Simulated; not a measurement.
**TePb2S under changes of volume**

One of the cells (31.041 Å³/atom); the others are scaled copies at fixed shape and fractional positions:

```
CELL_PARAMETERS angstrom
2.22198 1.28286 7.25989
-2.22198 1.28286 7.25989
0.00000 -2.56572 7.25989
ATOMIC_POSITIONS crystal
Pb 0.25829 0.25829 0.25829
Pb 0.74171 0.74171 0.74171
Te 0.50000 0.50000 0.50000
S 0.00000 0.00000 0.00000
```

The cell comes from a database or a generator and needn't be the stable form of this composition.

| Item | Value |
| --- | --- |
| Program | unnamed code |
| Functional | PBE |
| Potentials or basis | built-in PAW |
| Cutoff | 420 eV (not typed: the program's choice for these potentials) |
| k mesh | 7 × 7 × 7 |
| Occupations | fermi-dirac, width 0.05 eV |
| Spin | no spin polarisation |

```tsv
volume (Å³/atom)	energy over the lowest point (meV/atom)	pressure (GPa)	gap on the mesh (eV)	largest force (eV/Å)
29.179	17.07	3.1	0.59	0.076
29.800	7.21	2.0	0.65	0.060
30.420	1.67	0.9	0.70	0.045
31.041	0.00	0.0	0.75	0.032
31.662	1.79	-0.9	0.79	0.019
32.283	?	?	?	?
32.904	14.40	-2.3	0.87	0.002
```

Task: What does the run at 32.283 Å³/atom give?

Result: Energy over the lowest point 6.70 meV/atom; pressure -1.6 GPa; gap on the mesh 0.83 eV; largest force 0.008 eV/Å.

Worked out: A Birch-Murnaghan fit of order 3 (a polynomial in V^(-2/3)) to the other rows has its minimum at 31.02 Å³/atom with B0 = V·E''(V) = 45 GPa and B' = 4.4 at fixed shape and positions, which overstates the stiffness. It gives 6.70 meV/atom at 32.283 Å³/atom, against the run's 6.70, and -dE/dV = -1.6 GPa, against -1.6. A straight line through the other rows of the gap, of slope 2.31 eV per unit of ln V (its deformation potential), gives 0.83 eV, against the run's 0.83.

Energies are extrapolated to zero smearing.

Caveats: odd divisions of the mesh miss points on the zone boundary, where band edges often lie, so the gap on the mesh can be too wide; spin-orbit coupling is left out, which as a rule narrows the gap of such compounds by several tenths of an eV.

A mesh can miss the band edges.

Cost: 7 timed runs behind this (PBE single point; inputs of 4 atoms) took 5.4 to 7.7 s of wall time each (median 7 s), on one thread of Intel Xeon at 2.3 GHz. Launch command: `dft run input.yaml --threads 1 --pin off --max-ram 3584MiB --backend cpu --events-out ev --progress --plain --runs-dir out`. The hosts were shared with other jobs. The program was a development build.
